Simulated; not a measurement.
The system is SrNiO3.

```
CELL_PARAMETERS angstrom
2.71980 -2.73046 0.00000
2.71980 2.73046 0.00000
-0.00075 0.00000 3.83933
ATOMIC_POSITIONS crystal
Sr 0.49812 0.50188 0.00000
Ni 0.00868 0.99132 0.50000
O 0.98451 0.01549 0.00000
O 0.49291 0.00305 0.51877
O 0.99695 0.50709 0.48123
```

The cell comes from a database or a generator and needn't be the stable form of this composition.

```yaml
Program: an electronic-structure code
Task: single point
Functional: PBE
Potentials_or_basis: built-in PAW
Cutoff: "420 eV (not typed: the program's choice for these potentials)"
k_mesh: 7 × 7 × 7
Occupations: fermi-dirac, width 0.05 eV
Spin: collinear spin, ferromagnetic start
Starting_moments: "[0.0, 1.0, 0.0, 0.0, 0.0] μB"
```

On this cell: pressure -0.5 GPa; largest force 0.200 eV/Å; net moment 0.76 μB per cell; site moments Sr +0.00; Ni +0.30; O +0.13 μB; band gap on the k mesh none (metal or under the smearing width).

The same run follows on a disturbed copy (atoms moved at random, drawn with an rms of 0.05 Å):

```
Sr Ni O
1.0
     2.71980   -2.73046    0.00000
     2.71980    2.73046    0.00000
    -0.00075    0.00000    3.83933
Sr Ni O
1 1 3
Direct
  0.49351 0.51060 0.99201
  0.00794 0.99709 0.49014
  0.99816 0.00840 0.99416
  0.49304 0.01504 0.52298
  0.99482 0.51028 0.47962
```

Q: What changes?

A: The energy (extrapolated to zero smearing) moves by +1.7 meV/atom; pressure -0.6 GPa; largest force 0.300 eV/Å; net moment 0.77 μB per cell; site moments Sr +0.00; Ni +0.29; O +0.15, +0.11, +0.14 μB; band gap on the k mesh none (metal or under the smearing width).

Forces on the atoms (eV/Å):
```
Sr   0.019 -0.161  0.043
Ni  -0.041  0.111 -0.053
O   -0.033  0.176  0.089
O    0.245 -0.125 -0.120
O   -0.190 -0.002  0.041
```

Stress tensor (GPa, compression positive):
```
-0.45  0.08 -0.15
 0.08 -0.58  0.21
-0.15  0.21 -0.63
```

Caveats: a cell with one magnetic atom can't hold antiferromagnetic order, which such compounds often take; semilocal functionals often make such compounds metallic where correlation or magnetic order opens a gap, which also shifts bond lengths.

Of two timed runs behind this (PBE single point; inputs of 5 atoms), the shorter needed 59 s of wall time and the longer 1.8 min, on 2 threads of Arm Neoverse N1. Launch command: `dft run input.yaml --threads 2 --pin off --max-ram 5120MiB --backend cpu --events-out ev --progress --plain --runs-dir out`. The hosts were shared, and the program was a development build.
